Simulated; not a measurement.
# K4HgAs2: the cell at several levels of theory, part 2 of 2

Plane waves. The steps go on from the part before.

**3. Relaxing with r2SCAN**

The cell of step 2 is the starting point.

File input.yaml:

```yaml
crystal:
  lattice:
    - [2.9055623858, 1.6775272256, 9.3972305812]
    - [-2.9055623858, 1.6775272256, 9.3972305812]
    - [0.0, -3.3550544512, 9.3972305812]
  atoms:
    - { symbol: K, position: [0.3899609413, 0.3899609413, 0.3899609413] }
    - { symbol: K, position: [0.6100390587, 0.6100390587, 0.6100390587] }
    - { symbol: K, position: [0.2076159002, 0.2076159002, 0.2076159002] }
    - { symbol: K, position: [0.7923840998, 0.7923840998, 0.7923840998] }
    - { symbol: Hg, position: [0.0, 0.0, 0.0] }
    - { symbol: As, position: [0.0893640848, 0.0893640848, 0.0893640848] }
    - { symbol: As, position: [0.9106359152, 0.9106359152, 0.9106359152] }
kpoints:
  mp_grid: { grid: [6, 6, 6] }
hamiltonian:
  xc: r2scan
scf:
  occupations: { method: fermi_dirac, width: 0.02 }
relax:
  f_tol: 0.005
  cell: {}
```

Launch:

```sh
$ dft run input.yaml --threads 2 --pin off --max-ram 29491MiB --backend cpu --events-out ev --progress --plain --runs-dir out
```

Standard output:

```text
basis.fft_grid_basis auto: the FFT boxes are laid along the combinations [[1, 0, -1], [0, 1, -1], [0, 0, 1]] of the cell's own vectors, 5.811, 5.811 and 9.978 Å long. The dense box has 45×45×75 points. Along the cell's own vectors, as sized, it would have 75×75×75, 2.78 times as many. Of the 12 symmetry operations that the crystal satisfies within crystal.symmetry.tolerance (time reversal apart; of a slab, those that keep its plane) the dense box along the cell's own vectors carries 12, and the one as laid loses 8 of those. basis.fft_grid_basis: typed keeps the cell's own vectors: state it where this run's energies or levels are differenced outside the engine with another run's, or held beside a run that keeps those vectors.
Engine: dft, x86_64-unknown-linux-gnu
Pseudopotentials: kind: paw
Pseudopotential: K, paw, valence charge 9, recommended cutoff 500 eV (meta_gga), K.paw
Pseudopotential: Hg, paw, valence charge 20, recommended cutoff 500 eV (meta_gga), Hg.paw
Pseudopotential: As, paw, valence charge 15, recommended cutoff 500 eV (meta_gga), As.paw
Functional definition: r2SCAN
  parameter k0 = 0.174
  parameter k1 = 0.065
  parameter a1 = 4.9479
  exchange = r2scan_x(k0 = k0, k1 = k1, a1 = a1)
  correlation = r2scan_c
Crystal: 7 atoms, lattice volume = 274.822 Å³
Basis set: ecut = 500 eV, 6977 PW (Γ), FFT grids on a1−a3, a2−a3, a3, exchange–correlation on 180×180×300 points (64 copies of the dense FFT grid, shifted against one another)
Bands: 52, of which v1, the nominal top of the filled ones, is band 43 counted from 1 (42 counted from 0)
Symmetry: 12 space group operations
Space group: R-3m (ITA 166), of the structure as read, at distance tolerance 6.5e-5 Å
k-points: 32 of 216
Non-local potential: K, projectors of the file, l = 0: 3, l = 1: 2, l = 2: 2
Non-local potential: Hg, projectors of the file, l = 0: 3, l = 1: 2, l = 2: 2, l = 3: 1
Non-local potential: As, projectors of the file, l = 0: 2, l = 1: 2, l = 2: 3, l = 3: 1
PAW form: soft (Blöchl's): semilocal exchange-correlation on the pseudo side does not see the compensation charge
PAW frozen core: K, regenerated for the run's functional (the file was generated under x = pbe(κ = 0.804, μ = 0.2195149727645171), c = pbe(β = 0.06672455060314922))
PAW frozen core: Hg, regenerated for the run's functional (the file was generated under x = pbe(κ = 0.804, μ = 0.2195149727645171), c = pbe(β = 0.06672455060314922))
PAW frozen core: As, regenerated for the run's functional (the file was generated under x = pbe(κ = 0.804, μ = 0.2195149727645171), c = pbe(β = 0.06672455060314922))
PAW one-centre angular grid: K, 302 points (default); XC on 160 Gauss nodes
PAW one-centre angular grid: Hg, 590 points (default); XC on 160 Gauss nodes
PAW one-centre angular grid: As, 590 points (default); XC on 160 Gauss nodes
Initial density: superposition of atomic densities (neutral atoms: chi_scale 0, normalization atom), corrected by the library's trained network
Initial wavefunctions: pseudopotential atomic-orbital guess
Functional: x = r2scan, c = r2scan; τ floored in thin density (d = 2e-4 eV/Å³)
SCF iter   1: F=—  HF=-29730.832906 eV  |F-HF|=—  |Δ(HF+E_count)|=         —  Δρ=3.99e-3  dr2=5.13e-2  dr2_τ=1.67e-2  ethr=1.77e-3  ⟨swp⟩=8.8  Hψ=7006  notcnv=0  defer=2
preconditioner: auto → Resta (q_TF=auto, 2.248 Å⁻¹)  ε∞=2.4  [insulator: Δε(μ)=1.076 eV  Ē_g=13.228 eV  σ=0.020 eV  W_gap=1.00  n_scr=48 (ndim 8)  ℏωp=15.8 eV  f_vac=0.198  D(μ)=0.00/eV (n_scr^D=0)  ε∞_Penn≈2.4]
SCF iter   2: F=—  HF=-29730.855618 eV  |F-HF|=—  |Δ(HF+E_count)|=   2.27e-2  Δρ=1.69e-3  dr2=5.55e-3  dr2_τ=7.58e-4  ethr=5.96e-5  ⟨swp⟩=3.1  Hψ=3515  notcnv=0  defer=116
SCF iter   3: F=—  HF=-29730.855607 eV  |F-HF|=—  |Δ(HF+E_count)|=   1.15e-5  Δρ=8.82e-4  dr2=1.17e-3  dr2_τ=1.28e-4  ethr=6.45e-6  ⟨swp⟩=3.5  Hψ=3004  notcnv=0  defer=84
automatic band count: iteration 3 solves 51 bands in place of 52: the levels show a gap, and the empty bands left out lie too high to hold charge; the band table lists the bands solved (type scf.n_extra_bands for more)
SCF iter   4: F=—  HF=-29730.855877 eV  |F-HF|=—  |Δ(HF+E_count)|=   2.70e-4  Δρ=2.44e-4  dr2=1.35e-4  dr2_τ=1.70e-5  ethr=1.36e-6  ⟨swp⟩=3.0  Hψ=2904  notcnv=0  defer=84
SCF iter   5: F=—  HF=-29730.855947 eV  |F-HF|=—  |Δ(HF+E_count)|=   6.97e-5  Δρ=6.02e-5  dr2=1.33e-5  dr2_τ=8.25e-7  ethr=1.57e-7  ⟨swp⟩=2.1  Hψ=2080  notcnv=0  defer=84
SCF iter   6: F=—  HF=-29730.855935 eV  |F-HF|=—  |Δ(HF+E_count)|=   1.19e-5  Δρ=1.36e-5  dr2=1.32e-6  dr2_τ=3.08e-8  ethr=1.55e-8  ⟨swp⟩=3.0  Hψ=2782  notcnv=0  defer=84
SCF iter   7: F=—  HF=-29730.855935 eV  |F-HF|=—  |Δ(HF+E_count)|=   4.94e-7  Δρ=5.07e-6  dr2=1.12e-7  dr2_τ=9.42e-9  ethr=1.53e-9  ⟨swp⟩=2.0  Hψ=2796  notcnv=0  defer=84
SCF iter   8: F=-29730.855935 eV  HF=-29730.855935 eV  |F-HF|=2.23e-9  |Δ(HF+E_count)|=   2.21e-8  Δρ=1.62e-6  dr2=1.00e-8  dr2_τ=6.23e-10  ethr=1.16e-10  ⟨swp⟩=4.0  Hψ=4928  notcnv=0
SCF 1 converged in 8 iterations: F = -29730.855935 eV  dr2 = 1.00e-8
relax step   1: F+E_penalty+E_count = -29730.85593537 eV  Δ(F+E_penalty+E_count) = +0.000e0 eV  max|allowed force component| = 2.103e-1 eV/Å  Δτ_max = 0.0000 Å  P = -0.613 GPa  Ω = 274.822 Å³  (8 SCF iters, dr2 threshold 1.00e-7 eV, accepted)
Crystal: 7 atoms, lattice volume = 270.470 Å³
Basis set: ecut = 500 eV, 6869 PW (Γ), FFT grids on a1−a3, a2−a3, a3, exchange–correlation on 180×180×300 points (64 copies of the dense FFT grid, shifted against one another)
Initial density: handed on by an earlier stage of this run
Initial wavefunctions: those handed on with the density
iter 1 solved again at ethr=7.61e-6 eV; its pass at ethr=3.10e-3 eV (dr2=6.54e-3 eV) is discarded
SCF iter   1: F=—  HF=-29730.859833 eV  |F-HF|=—  |Δ(HF+E_count)|=         —  Δρ=1.14e-3  dr2=6.46e-3  dr2_τ=4.81e-2  ethr=7.61e-6  ⟨swp⟩=2.4  Hψ=7501  notcnv=0
automatic band count: iteration 1 solves 50 bands in place of 52: the levels show a gap, and the empty bands left out lie too high to hold charge; the band table lists the bands solved (type scf.n_extra_bands for more)
preconditioner: auto → Resta (q_TF=auto, 2.254 Å⁻¹)  ε∞=2.5  [insulator: Δε(μ)=1.060 eV  Ē_g=12.853 eV  σ=0.020 eV  W_gap=1.00  n_scr=48 (ndim 8)  ℏωp=16.0 eV  f_vac=0.194  D(μ)=0.00/eV (n_scr^D=0)  ε∞_Penn≈2.5]
SCF iter   2: F=—  HF=-29730.871585 eV  |F-HF|=—  |Δ(HF+E_count)|=   1.18e-2  Δρ=5.22e-4  dr2=7.25e-4  dr2_τ=1.06e-4  ethr=7.51e-6  ⟨swp⟩=3.2  Hψ=3391  notcnv=0
SCF iter   3: F=—  HF=-29730.871483 eV  |F-HF|=—  |Δ(HF+E_count)|=   1.02e-4  Δρ=2.49e-4  dr2=1.51e-4  dr2_τ=9.31e-6  ethr=8.43e-7  ⟨swp⟩=2.0  Hψ=2410  notcnv=0
SCF iter   4: F=—  HF=-29730.871429 eV  |F-HF|=—  |Δ(HF+E_count)|=   5.40e-5  Δρ=1.01e-4  dr2=3.45e-5  dr2_τ=7.48e-7  ethr=1.75e-7  ⟨swp⟩=3.0  Hψ=2945  notcnv=0
SCF iter   5: F=—  HF=-29730.871426 eV  |F-HF|=—  |Δ(HF+E_count)|=   3.02e-6  Δρ=2.48e-5  dr2=2.60e-6  dr2_τ=8.20e-8  ethr=4.02e-8  ⟨swp⟩=2.0  Hψ=2848  notcnv=0
SCF iter   6: F=-29730.871426 eV  HF=-29730.871426 eV  |F-HF|=1.29e-7  |Δ(HF+E_count)|=   2.77e-7  Δρ=6.53e-6  dr2=2.42e-7  dr2_τ=1.03e-8  ethr=8.14e-10  ⟨swp⟩=4.9  Hψ=5358  notcnv=0
SCF 2 converged in 6 iterations: F = -29730.871426 eV  dr2 = 2.42e-7
relax step   2: F+E_penalty+E_count = -29730.87142619 eV  Δ(F+E_penalty+E_count) = -1.549e-2 eV  max|allowed force component| = 5.209e-2 eV/Å  Δτ_max = 0.0202 Å  P = -0.195 GPa  Ω = 270.470 Å³  energy of the carried Pulay correction = +4.200e-4 eV  (6 SCF iters, dr2 threshold 7.00e-7 eV, accepted)
Crystal: 7 atoms, lattice volume = 266.639 Å³
Basis set: ecut = 500 eV, 6807 PW (Γ), FFT grids on a1−a3, a2−a3, a3, exchange–correlation on 180×180×300 points (64 copies of the dense FFT grid, shifted against one another)
iter 1 solved again at ethr=2.37e-6 eV; its pass at ethr=3.10e-3 eV (dr2=2.04e-3 eV) is discarded
SCF iter   1: F=—  HF=-29730.859767 eV  |F-HF|=—  |Δ(HF+E_count)|=         —  Δρ=7.51e-4  dr2=2.09e-3  dr2_τ=3.59e-2  ethr=2.37e-6  ⟨swp⟩=2.7  Hψ=7431  notcnv=0
automatic band count: iteration 1 solves 50 bands in place of 52: the levels show a gap, and the empty bands left out lie too high to hold charge; the band table lists the bands solved (type scf.n_extra_bands for more)
preconditioner: auto → Resta (q_TF=auto, 2.259 Å⁻¹)  ε∞=2.6  [insulator: Δε(μ)=1.091 eV  Ē_g=12.868 eV  σ=0.020 eV  W_gap=1.00  n_scr=48 (ndim 8)  ℏωp=16.1 eV  f_vac=0.190  D(μ)=0.00/eV (n_scr^D=0)  ε∞_Penn≈2.6]
SCF iter   2: F=—  HF=-29730.875300 eV  |F-HF|=—  |Δ(HF+E_count)|=   1.55e-2  Δρ=4.61e-4  dr2=6.07e-4  dr2_τ=2.89e-5  ethr=2.37e-6  ⟨swp⟩=3.1  Hψ=3368  notcnv=0
SCF iter   3: F=—  HF=-29730.875141 eV  |F-HF|=—  |Δ(HF+E_count)|=   1.59e-4  Δρ=1.30e-4  dr2=4.19e-5  dr2_τ=1.02e-5  ethr=7.06e-7  ⟨swp⟩=2.0  Hψ=2473  notcnv=0
SCF iter   4: F=—  HF=-29730.875133 eV  |F-HF|=—  |Δ(HF+E_count)|=   7.99e-6  Δρ=4.42e-5  dr2=5.48e-6  dr2_τ=3.65e-7  ethr=4.88e-8  ⟨swp⟩=2.0  Hψ=2847  notcnv=0
SCF iter   5: F=—  HF=-29730.875137 eV  |F-HF|=—  |Δ(HF+E_count)|=   3.74e-6  Δρ=1.13e-5  dr2=8.39e-7  dr2_τ=2.90e-8  ethr=6.37e-9  ⟨swp⟩=2.0  Hψ=2848  notcnv=0
SCF iter   6: F=-29730.875137 eV  HF=-29730.875137 eV  |F-HF|=1.54e-8  |Δ(HF+E_count)|=  9.64e-10  Δρ=4.94e-6  dr2=1.39e-7  dr2_τ=4.31e-9  ethr=1.97e-10  ⟨swp⟩=5.0  Hψ=5898  notcnv=0
SCF 3 converged in 6 iterations: F = -29730.875137 eV  dr2 = 1.39e-7
relax step   3: F+E_penalty+E_count = -29730.87513716 eV  Δ(F+E_penalty+E_count) = -3.711e-3 eV  max|allowed force component| = 2.942e-3 eV/Å  Δτ_max = 0.0170 Å  P = -0.002 GPa  Ω = 266.639 Å³  energy of the carried Pulay correction = +7.954e-4 eV  (6 SCF iters, dr2 threshold 1.70e-7 eV, accepted)
Crystal: 7 atoms, lattice volume = 266.481 Å³
Basis set: ecut = 500 eV, 6795 PW (Γ), FFT grids on a1−a3, a2−a3, a3, exchange–correlation on 180×180×300 points (64 copies of the dense FFT grid, shifted against one another)
iter 1 solved again at ethr=8.23e-8 eV; its pass at ethr=3.10e-3 eV (dr2=7.08e-5 eV) is discarded
SCF iter   1: F=—  HF=-29730.874622 eV  |F-HF|=—  |Δ(HF+E_count)|=         —  Δρ=1.53e-4  dr2=4.97e-5  dr2_τ=1.10e-3  ethr=8.23e-8  ⟨swp⟩=3.0  Hψ=7531  notcnv=0
automatic band count: iteration 1 solves 50 bands in place of 52: the levels show a gap, and the empty bands left out lie too high to hold charge; the band table lists the bands solved (type scf.n_extra_bands for more)
preconditioner: auto → Resta (q_TF=auto, 2.260 Å⁻¹)  ε∞=2.6  [insulator: Δε(μ)=1.088 eV  Ē_g=12.855 eV  σ=0.020 eV  W_gap=1.00  n_scr=48 (ndim 8)  ℏωp=16.1 eV  f_vac=0.191  D(μ)=0.00/eV (n_scr^D=0)  ε∞_Penn≈2.6]
SCF iter   2: F=—  HF=-29730.875376 eV  |F-HF|=—  |Δ(HF+E_count)|=   7.54e-4  Δρ=9.16e-5  dr2=1.57e-5  dr2_τ=6.79e-7  ethr=5.78e-8  ⟨swp⟩=2.2  Hψ=3175  notcnv=0
SCF iter   3: F=—  HF=-29730.875369 eV  |F-HF|=—  |Δ(HF+E_count)|=   6.35e-6  Δρ=3.13e-5  dr2=2.51e-6  dr2_τ=4.93e-7  ethr=1.82e-8  ⟨swp⟩=2.2  Hψ=2457  notcnv=0
SCF iter   4: F=—  HF=-29730.875334 eV  |F-HF|=—  |Δ(HF+E_count)|=   3.50e-5  Δρ=9.05e-6  dr2=2.68e-7  dr2_τ=1.90e-8  ethr=2.91e-9  ⟨swp⟩=2.0  Hψ=2894  notcnv=0
SCF iter   5: F=—  HF=-29730.875335 eV  |F-HF|=—  |Δ(HF+E_count)|=   2.80e-7  Δρ=3.14e-6  dr2=5.83e-8  dr2_τ=3.87e-9  ethr=3.11e-10  ⟨swp⟩=2.0  Hψ=2464  notcnv=0
SCF iter   6: F=-29730.875335 eV  HF=-29730.875335 eV  |F-HF|=2.47e-9  |Δ(HF+E_count)|=   2.74e-9  Δρ=1.26e-6  dr2=9.57e-9  dr2_τ=2.68e-10  ethr=1.13e-11  ⟨swp⟩=3.0  Hψ=6127  notcnv=0
SCF 4 converged in 6 iterations: F = -29730.875335 eV  dr2 = 9.57e-9
relax step   4: F+E_penalty+E_count = -29730.87533462 eV  Δ(F+E_penalty+E_count) = -1.975e-4 eV  max|allowed force component| = 2.146e-3 eV/Å  Δτ_max = 0.0031 Å  P = +0.004 GPa  Ω = 266.481 Å³  energy of the carried Pulay correction = +8.109e-4 eV  (6 SCF iters, dr2 threshold 9.69e-9 eV, accepted)
Basis set: ecut = 500 eV, 6795 PW (Γ), FFT grids on a1−a3, a2−a3, a3, exchange–correlation on 180×180×288 points (64 copies of the dense FFT grid, shifted against one another)
Initial wavefunctions: pseudopotential atomic-orbital guess (no wavefunctions were taken with the density)
iter 1 solved again at ethr=2.39e-6 eV; its pass at ethr=3.10e-3 eV (dr2=2.05e-3 eV) is discarded
SCF iter   1: F=—  HF=-29730.874401 eV  |F-HF|=—  |Δ(HF+E_count)|=         —  Δρ=3.76e-5  dr2=4.45e-7  dr2_τ=3.49e-6  ethr=2.39e-6  ⟨swp⟩=3.7  Hψ=10737  notcnv=0
eigensolver tolerance schedule: the retry pair's looser diagonalisation over-reported the residual by 4611.98 of it (diagonalisation noise at an unbounded share of the residual, at the tolerance the schedule requests for it); recorded, not acted on — ethr = c·dr2/N_el stays at c = 1.0e-1
preconditioner: auto → Resta (q_TF=auto, 2.260 Å⁻¹)  ε∞=2.5  [insulator: Δε(μ)=1.086 eV  Ē_g=13.263 eV  σ=0.020 eV  W_gap=1.00  n_scr=48 (ndim 8)  ℏωp=16.1 eV  f_vac=0.192  D(μ)=0.00/eV (n_scr^D=0)  ε∞_Penn≈2.5]
SCF iter   2: F=—  HF=-29730.874558 eV  |F-HF|=—  |Δ(HF+E_count)|=   1.58e-4  Δρ=1.96e-5  dr2=1.18e-7  dr2_τ=9.55e-8  ethr=5.17e-10  ⟨swp⟩=2.2  Hψ=3079  notcnv=0
SCF iter   3: F=—  HF=-29730.874559 eV  |F-HF|=—  |Δ(HF+E_count)|=   2.39e-7  Δρ=1.50e-6  dr2=1.65e-9  dr2_τ=1.05e-9  ethr=1.38e-10  ⟨swp⟩=2.0  Hψ=3008  notcnv=0
SCF iter   4: F=—  HF=-29730.874559 eV  |F-HF|=—  |Δ(HF+E_count)|=  4.55e-10  Δρ=2.91e-7  dr2=2.08e-10  dr2_τ=4.79e-11  ethr=1.92e-12  ⟨swp⟩=2.0  Hψ=3008  notcnv=0
SCF iter   5: F=-29730.874559 eV  HF=-29730.874559 eV  |F-HF|=2.91e-11  |Δ(HF+E_count)|=  1.86e-10  Δρ=1.12e-7  dr2=4.59e-11  dr2_τ=4.73e-12  ethr=1.00e-12  ⟨swp⟩=5.0  Hψ=5030  notcnv=0
SCF 5 converged in 5 iterations: F = -29730.874559 eV  dr2 = 4.59e-11
relax step   5: F+E_penalty+E_count = -29730.87455871 eV  Δ(F+E_penalty+E_count) = +7.759e-4 eV  max|allowed force component| = 2.127e-3 eV/Å  Δτ_max = 0.0000 Å  P = +0.003 GPa  Ω = 266.481 Å³  stress off target by 1.97e-2 GPa  SCF on the basis re-selected at this cell (its energy is not comparable with the rows above)  (5 SCF iters)
basis re-selected at this cell: Δ(F+E_penalty+E_count) = +7.759e-4 eV, ΔP = -0.002 GPa vs the last step (what re-selecting the basis moved, of the pressure what is left beyond the Pulay correction that the steps carried, after the strain that the cell walked since its last selection, with what the two solves' SCF thresholds leave and, on support functions, any second-order correction that the steps lacked; it is no measure of the basis error at this ecutwfc). The dense FFT grid was sized anew with the basis: this SCF ran on 45×45×72 points, the steps before it on 45×45×75, so part of this shift can come from that change (see relax.cell in the input reference). This SCF's stress stands 1.97e-2 GPa from its target on what of the cell is left free (relax.cell.stress_tol is 5.00e-2 GPa) and its largest allowed force component is 2.13e-3 eV/Å (relax.f_tol is 5.00e-3 eV/Å): within both
SCF converged after 5 iterations
Free energy (F): -29730.874559 eV
Harris-Foulkes:  -29730.874559 eV  (|F-HF|=2.91e-11)
Internal energy: -29730.874559 eV  (E = F + TS)
E sigma→0 (E₀):  -29730.874559 eV
Fermi energy:    4.874502 eV
--- Per-component energies (eV) ---
  E_band       = -1674.082273
  E_kinetic    = 1825.503680
  E_local      = -11848.852618  (includes V_loc(G=0)·N_el)
  E_nonlocal   = -1217.371597
  E_hartree    = 5408.677476
  E_xc         = -892.208930
  E_vxc        = -1204.414758  (∫ρ·V_xc dr)
  E_paw        = -16817.809263  (= ΣΔE_a)
  E_vpaw       = -120.606704  (= ΣTr[D̂ρ^β])
  E_aug_tail   = 0.000356  (compensation charges beyond the density's cutoff)
  E_vtau       = 74.304433  (kinetic-family band-sum trace: ∫τ·v_τ [+ j·A + Jᵃ·Aᵃ] dr)
  E_ewald      = -6184.965179
  E_core_change = -3.848484  (= ΣΔE_core)
  E_smearing   = -0.000000  (= −TS)
  E_closure    = 0.000000  (closes the sum)
  Σ components = -29730.874559   (vs F -29730.874559, Δ=0.00e0)
--- Forces (eV/Å), atoms counted from 1 ---
  atom   1  K      0.00000000     0.00000000    -0.00212700
  atom   2  K      0.00000000    -0.00000000     0.00212700
  atom   3  K     -0.00000000     0.00000000    -0.00170565
  atom   4  K      0.00000000    -0.00000000     0.00170565
  atom   5  Hg    -0.00000000     0.00000000    -0.00000000
  atom   6  As    -0.00000000     0.00000000    -0.00015631
  atom   7  As     0.00000000    -0.00000000     0.00015631
  max |Σ_I F_I| component: 4.34e-19 eV/Å
--- Stress (GPa, compression-positive) ---
       -0.006082       0.000000       0.000000
        0.000000      -0.006082      -0.000000
        0.000000      -0.000000       0.019703
  P = ⅓ Tr σ = 0.0025 GPa (0.025 kbar)
--- Relaxed structure (4 steps of the walk, 4 accepted, 1 SCFs on fresh bases) ---
  F+E_penalty+E_count = -29730.87455871 eV   max|allowed force component| = 2.127e-3 eV/Å   (the final SCF, on the basis selected at the relaxed cell)
  cell:  # Å, volume = 266.4812 Å³
    - [2.8765644778519253, 1.6607852756291246, 9.296676029687424]
    - [-2.8765644778519253, 1.6607852756291246, 9.296676029687424]
    - [-1.8220677506989212e-34, -3.321570551258248, 9.296676029687424]
  atoms:
    - { symbol: K, position: [0.38862248480376377, 0.38862248480376377, 0.3886224848037637] }
    - { symbol: K, position: [0.611377515196236, 0.611377515196236, 0.6113775151962358] }
    - { symbol: K, position: [0.20733907238632598, 0.20733907238632598, 0.20733907238632598] }
    - { symbol: K, position: [0.7926609276136739, 0.7926609276136739, 0.7926609276136739] }
    - { symbol: Hg, position: [6.592837040761758e-20, 6.592837040761757e-20, 6.592837040761762e-20] }
    - { symbol: As, position: [0.08918502813378475, 0.08918502813378475, 0.08918502813378473] }
    - { symbol: As, position: [0.910814971866215, 0.910814971866215, 0.910814971866215] }
```

It took 75 s on 2 threads of AMD EPYC 7R13 (Zen 3), shared host; peak memory 1.5 GiB.

The steps:

```tsv
step	energy change (meV/atom)	largest force (eV/Å)	pressure (GPa)	volume (Å³/atom)
1	0.0	0.2103	-0.61	39.260
2	-2.2	0.0521	-0.20	38.639
3	-2.7	0.0029	0.00	38.091
4	-2.8	0.0021	0.00	38.069
5	-2.7	0.0021	0.00	38.069
```

Step 5 solves the same cell on a plane-wave basis chosen anew, so the energy can jump there without a move.

The table lists every geometry solved, with passes on a fresh basis, whose energies don't compare exactly with the rows above.

|  | before | after | change |
| --- | --- | --- | --- |
| a (Å) | 5.811 | 5.753 | -1.00 % |
| c (Å) | 28.192 | 27.890 | -1.07 % |
| volume (Å³/atom) | 39.260 | 38.069 | -3.03 % |
| shortest distance (Å) | 2.519 | 2.487 | -1.27 % |
| space group | R-3m | R-3m | same |

**4. All levels compared**

What follows sums up all 2 parts.

| level | a (Å) | c (Å) | volume (Å³/atom) | space group | SCF geometries |
| --- | --- | --- | --- | --- | --- |
| PBE | 5.811 | 28.192 | 39.260 | R-3m | 5 |
| r2SCAN | 5.753 | 27.890 | 38.069 | R-3m | 5 |

From the start to the first minimum the volume moved by +3.5 %. r2SCAN gives the smallest cell and PBE the largest; they differ by 3.1 % in volume, a mean of 1.0 % in length.
